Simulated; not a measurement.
# GaN: response to strain

GaN is deformed so: equal xy, yz and zx engineering shear strains of +1 %. What stress and forces result, by LAPW, PAW and all-electron datasets made for the crystal?

Computed with an electronic-structure code (DFT PBE, scalar-relativistic, unless a step's input says otherwise).

## 1. The system as given

The structure is cubic, space group Fm-3m (No. 225). Conventional cell: a = 3.985 Å, b = 3.985 Å, c = 3.985 Å, α = 90.00°, β = 90.00°, γ = 90.00°. Around Ga (site symmetry m-3m) lie 6 N at 1.99 Å. N (site symmetry m-3m) is surrounded by 6 Ga at 1.99 Å.

Structure file:

```
Ga N
1.0
     0.00000    1.99250    1.99250
     1.99250    0.00000    1.99250
     1.99250    1.99250    0.00000
Ga N
1 1
Direct
  0.50000 0.50000 0.50000
  0.00000 0.00000 0.00000
```

Atoms are numbered in the order of the input: Ga1, N2.

## 2. The deformed structure

Space group Fm-3m before, R-3m after.

## 3. All-electron LAPW

Input file input.yaml:

```yaml
crystal:
  lattice:
    - [0.019925, 2.0024625, 2.0024625]
    - [2.0024625, 0.019925, 2.0024625]
    - [2.0024625, 2.0024625, 0.019925]
  atoms:
    - { symbol: Ga, position: [0.5, 0.5, 0.5] }
    - { symbol: "N", position: [0.0, 0.0, 0.0] }
kpoints:
  mp_grid: { grid: [13, 13, 13] }
  band_path:
    path:
      - [0.0, 0.0, 0.0]
      - [0.5, 0.5, 0.5]
      - [0.247543133, 0.5, 0.752456867]
      - [-0.247543133, 0.247543133, 0.5]
      - [0.0, 0.0, 0.5]
      - [0.0, 0.0, 0.0]
      - [-0.3737715665, 0.0, 0.3737715665]
      - [0.0, 0.3737715665, 0.6262284335]
      - [0.0, 0.5, 0.5]
    npoints: 5
scf:
  occupations: { method: fermi_dirac, width: 0.02 }
hamiltonian:
  xc: pbe
  pseudopotentials: { kind: all_electron, lapw: { basis_error: 0.001 } }
output:
  forces: true
  stress: true
  eigenvalues: true
```

Run with:

```console
$ dft run input.yaml --threads 1 --pin off --max-ram 3072MiB --backend cpu --events-out ev --progress --plain --runs-dir out
```

Standard output (excerpt; [...] marks lines left out):

```text
LAPW: plane waves up to 10.287 Å⁻¹, error target 1.0e-3 eV per atom; small_component_spin mean_spin; N in spheres of 0.877 Å, 7 of its electrons in bands, Dirac shells []; Ga in spheres of 1.115 Å, 21 of its electrons in bands, Dirac shells []
[...]
Pseudopotentials: kind: all_electron
Pseudopotential: Ga, LAPW, valence charge 21, Koelling and Harmon's equation, gaussian nucleus
Pseudopotential: N, LAPW, valence charge 7, Koelling and Harmon's equation, gaussian nucleus
Functional definition: PBE
[...]
Crystal: 2 atoms, lattice volume = 15.819 Å³
Basis set: ecut = 403.2137351417956 eV, 289 PW (Γ), exchange–correlation at level 2
Bands: 18, of which v1, the nominal top of the filled ones, is band 14 counted from 1 (13 counted from 0)
Symmetry: 12 space group operations
Space group: R-3m (ITA 166), of the structure as read, at distance tolerance 2.5e-5 Å
k-points: 231 of 2197
[...]
SCF iter   1: F=—  HF=-54391.333355 eV  |F-HF|=—  |Δ(HF+E_count)|=         —  Δρ=1.62e-1  dr2=4.27e0  ethr=1.53e-2  ⟨swp⟩=2.0  Hψ=26884  notcnv=0
[...]
the basis was enlarged: its passes take 151.3 KiB over the memory plan, 1 of 1 planned eigensolver slots
[...]
SCF iter   7: F=-54389.269060 eV  HF=-54389.269060 eV  |F-HF|=7.42e-10  |Δ(HF+E_count)|=   6.92e-7  Δρ=1.07e-5  dr2=8.15e-9  ethr=3.44e-9  ⟨swp⟩=3.0  Hψ=12296  notcnv=0
[...]
NSCF: frozen V_eff on 41 k-points
SCF converged after 7 iterations
Free energy (F): -54389.269060 eV
[...]
E sigma→0 (E₀):  -54389.269060 eV
Fermi energy:    20.128778 eV
[...]
--- Forces (eV/Å), atoms counted from 1 ---
  atom   1  Ga    -0.00000000    -0.00000000    -0.00000000
  atom   2  N      0.00000000     0.00000000     0.00000000
[...]
--- Stress (GPa, compression-positive) ---
       69.117725      -2.688980      -2.688980
       -2.688980      69.117725      -2.688980
       -2.688980      -2.688980      69.117725
  P = ⅓ Tr σ = 69.1177 GPa (691.177 kbar)
--- Band table (eV; the first three rows and the last of 231) ---
  k-point 0: bands = ["-355.7442", "-123.5858", "-74.3420", "-74.3420", "-74.3318", "-0.0933", "5.0025", "5.0151", "5.0151", "5.1631", "5.1631", "18.2394", "18.4677", "18.4677", "23.5952", "34.4582", "34.9439", "34.9439"]
[...]
```

Wall time 35 s (1 thread of Arm Neoverse V1, shared host); peak memory 0.59 GiB.

This run gives: pressure 69.12 GPa; gap 1.77 eV.

## 4. PAW with frozen cores

Input file input.yaml:

```yaml
crystal:
  lattice:
    - [0.019925, 2.0024625, 2.0024625]
    - [2.0024625, 0.019925, 2.0024625]
    - [2.0024625, 2.0024625, 0.019925]
  atoms:
    - { symbol: Ga, position: [0.5, 0.5, 0.5] }
    - { symbol: "N", position: [0.0, 0.0, 0.0] }
kpoints:
  mp_grid: { grid: [13, 13, 13] }
scf:
  occupations: { method: fermi_dirac, width: 0.02 }
hamiltonian:
  xc: pbe
  pseudopotentials: { kind: paw }
output:
  forces: true
  stress: true
  eigenvalues: true
  efg: { contact_densities: true }
  write_density: true
  write_potential: true
  elf: true
  volumetric_format: npy
```

Run with:

```console
$ dft run input.yaml --threads 1 --pin off --max-ram 3072MiB --backend cpu --events-out ev --progress --plain --runs-dir out
```

Standard output (excerpt; [...] marks lines left out):

```text
[...]
Pseudopotentials: kind: paw
Pseudopotential: Ga, paw, valence charge 13, recommended cutoff 420 eV (normal)
Pseudopotential: N, paw, valence charge 5, recommended cutoff 420 eV (normal)
Functional definition: PBE
[...]
Crystal: 2 atoms, lattice volume = 15.819 Å³
Basis set: ecut = 420 eV, 325 PW (Γ), exchange–correlation on 40×40×40 points (8 copies of the dense FFT grid, shifted against one another)
Bands: 13, of which v1, the nominal top of the filled ones, is band 9 counted from 1 (8 counted from 0)
Symmetry: 12 space group operations
Space group: R-3m (ITA 166), of the structure as read, at distance tolerance 2.5e-5 Å
k-points: 231 of 2197
[...]
SCF iter   1: F=—  HF=-4166.313351 eV  |F-HF|=—  |Δ(HF+E_count)|=         —  Δρ=3.35e-3  dr2=1.27e-3  ethr=1.77e-3  ⟨swp⟩=4.7  Hψ=15504  notcnv=0
[...]
Fermi energy:    17.585801 eV
[...]
--- Forces (eV/Å), atoms counted from 1 ---
  atom   1  Ga    -0.00000000    -0.00000000    -0.00000000
  atom   2  N      0.00000000     0.00000000     0.00000000
[...]
--- Stress (GPa, compression-positive) ---
       69.145955      -2.689277      -2.689277
       -2.689277      69.145955      -2.689277
       -2.689277      -2.689277      69.145955
  P = ⅓ Tr σ = 69.1460 GPa (691.460 kbar)
--- PAW observables at the nuclei: V_zz in 10²¹ V/m², potentials from the cell's mean, atoms counted from 1 ---
  atom   1  Ga V_zz =    -0.311324   η = 0.0000   by run symmetry: allowed
            electrostatic potential = -4141.823013 V   contact ρ = 187389.161517 e/Å³
  atom   2  N  V_zz =    +0.481794   η = 0.0000   by run symmetry: allowed
            electrostatic potential = -526.089245 V   contact ρ = 1413.815276 e/Å³
--- Band table (eV; the first three rows and the last of 231) ---
  k-point 0: bands = ["-2.6361", "2.4835", "2.4953", "2.4953", "2.6429", "2.6429", "15.6921", "15.9206", "15.9206", "21.0254", "31.9291", "32.4146", "32.4146"]
[...]
```

It took 5.5 s on 1 thread of Arm Neoverse V1, shared host; peak memory 0.38 GiB.

In short: pressure 69.15 GPa; gap on the k mesh 1.87 eV (an odd mesh misses the zone boundary); Vzz Ga1 -0.31 (η = 0.00), N2 0.48 (η = 0.00) (10²¹ V/m²).

The fields are shown in the conventional cell of this run's space group, carried over from its grid by interpolation.

Density in a lattice plane of the grid's cell (edges 2.80 and 6.97 Å, at 0.000 of the third edge), which holds Ga and N.

Ten even steps from ' ' (0.12 e/Å³) to '@' (43.50 e/Å³):
```
                    
                    
                    
                    
                    
                    
                    
                    
--..              ..
@@++              ++
--..              ..
                    
                    
                    
                    
                    
                    
                    
                    
                    
```
Columns run along the first of these edges and rows up along the second, over one cell in 10 and 20 even steps from the bottom left corner. Atoms in the plane (fractional): Ga at (0.00, 0.50), N at (0.00, 0.00).

ELF in the same plane.

Ten even steps from ' ' (0.01) to '@' (0.80):
```
**%%@@##--..--##@@%%
@@@@##==::::::==##@@
++==--::::::::::--==
......::::::::::....
    ..--======--..  
  ..--**%%%%%%**--..
....--**%%@@%%**--..
..::::==**##**==::::
    ..::------::..  
--  ..::......::..  
    ..::------::..  
..::::==**##**==::::
....--**%%@@%%**--..
  ..--**%%%%%%**--..
    ..--======--..  
......::::::::::....
++==--::::::::::--==
@@@@##==::::::==##@@
**%%@@##--..--##@@%%
  ==@@%%==..==%%@@==
```
Columns run along the first of these edges and rows up along the second, over one cell in 10 and 20 even steps from the bottom left corner. Atoms in the plane (fractional): Ga at (0.00, 0.50), N at (0.00, 0.00).

Both are smooth fields of the valence electrons: close to the nuclei they are not physical.

The highest ELF values outside the cores: 0.82 in the shell around N, 0.7 Å from N.

## 5. Datasets made for this crystal

Changes to input.yaml since step 4:

```diff
@@ -14,3 +14,3 @@
   xc: pbe
-  pseudopotentials: { kind: paw }
+  pseudopotentials: { kind: all_electron, datasets: crystal }
 output:
@@ -20,5 +20 @@
   efg: { contact_densities: true }
-  write_density: true
-  write_potential: true
-  elf: true
-  volumetric_format: npy
```

Run with:

```console
$ dft run input.yaml --threads 1 --pin off --max-ram 3072MiB --backend cpu --events-out ev --progress --plain --runs-dir out
```

Standard output (excerpt; [...] marks lines left out):

```text
[...]
Pseudopotentials: kind: all_electron
Pseudopotential: Ga, paw, valence charge 21, recommended cutoff 460 eV (normal), Koelling and Harmon's equation, gaussian nucleus
Pseudopotential: N, paw, valence charge 5, recommended cutoff 460 eV (normal), Koelling and Harmon's equation, gaussian nucleus
Functional definition: PBE
[...]
Crystal: 2 atoms, lattice volume = 15.819 Å³
Basis set: ecut = 460 eV, 339 PW (Γ), exchange–correlation on 40×40×40 points (8 copies of the dense FFT grid, shifted against one another)
Bands: 13, of which v1, the nominal top of the filled ones, is band 9 counted from 1 (8 counted from 0)
Symmetry: 12 space group operations
Space group: R-3m (ITA 166), of the structure as read, at distance tolerance 2.5e-5 Å
k-points: 231 of 2197
[...]
  atom   1  Ga    -0.00000000    -0.00000000    -0.00000000
  atom   2  N      0.00000000     0.00000000     0.00000000
[...]
--- Stress (GPa, compression-positive) ---
       69.111601      -2.689057      -2.689057
       -2.689057      69.111601      -2.689057
       -2.689057      -2.689057      69.111601
  P = ⅓ Tr σ = 69.1116 GPa (691.116 kbar)
  It holds what live shells' own plane waves past their cutoff add
--- PAW observables at the nuclei: V_zz in 10²¹ V/m², potentials from the cell's mean, atoms counted from 1 ---
  atom   1  Ga V_zz =    -0.330508   η = 0.0000   by run symmetry: allowed
            electrostatic potential = -4141.512927 V   contact ρ = 187458.769668 e/Å³
  atom   2  N  V_zz =    +0.476844   η = 0.0000   by run symmetry: allowed
            electrostatic potential = -526.086947 V   contact ρ = 1414.056857 e/Å³
--- Band table (eV; the first three rows and the last of 231) ---
  k-point 0: bands = ["-0.0933", "5.0025", "5.0152", "5.0152", "5.1631", "5.1631", "18.2393", "18.4676", "18.4676", "23.5953", "34.4582"]
[...]
```

Run time: 22 s. Hardware: 1 thread of Arm Neoverse V1, shared host; peak memory 0.69 GiB.

Read from it: pressure 69.11 GPa; gap on the k mesh 1.87 eV (an odd mesh misses the zone boundary); Vzz Ga1 -0.33 (η = 0.00), N2 0.48 (η = 0.00) (10²¹ V/m²).

## 6. Stress and forces compared

Stress (GPa, compression positive):

| method | xx | yy | zz | yz | xz | xy |
| --- | --- | --- | --- | --- | --- | --- |
| LAPW | 69.12 | 69.12 | 69.12 | -2.69 | -2.69 | -2.69 |
| PAW | 69.15 | 69.15 | 69.15 | -2.69 | -2.69 | -2.69 |
| crystal datasets | 69.11 | 69.11 | 69.11 | -2.69 | -2.69 | -2.69 |

| method | pressure (GPa) | gap on the k mesh (eV) | Vzz Ga1 (10²¹ V/m²) | Vzz N2 (10²¹ V/m²) | SCF cycles, all passes |
| --- | --- | --- | --- | --- | --- |
| LAPW | 69.12 | 1.87 | – | – | 7 |
| PAW | 69.15 | 1.87 | -0.31 | 0.48 | 6 |
| crystal datasets | 69.11 | 1.87 | -0.33 | 0.48 | 8 |

## 7. What came out

| quantity | value |
| --- | --- |
| pressure | LAPW 69.12, PAW 69.15, crystal datasets 69.11 GPa |
| largest shear or deviatoric stress (LAPW) | 2.69 GPa |

What this shows: The largest part of the stress beyond the pressure is 2.69 GPa in size; the atoms are carried along and not relaxed. No run of the undeformed cell stands beside it, so the pressure holds what the given cell had before the change. PAW: stress within 0.03 GPa of LAPW. Crystal datasets: stress within 0.01 GPa of LAPW.
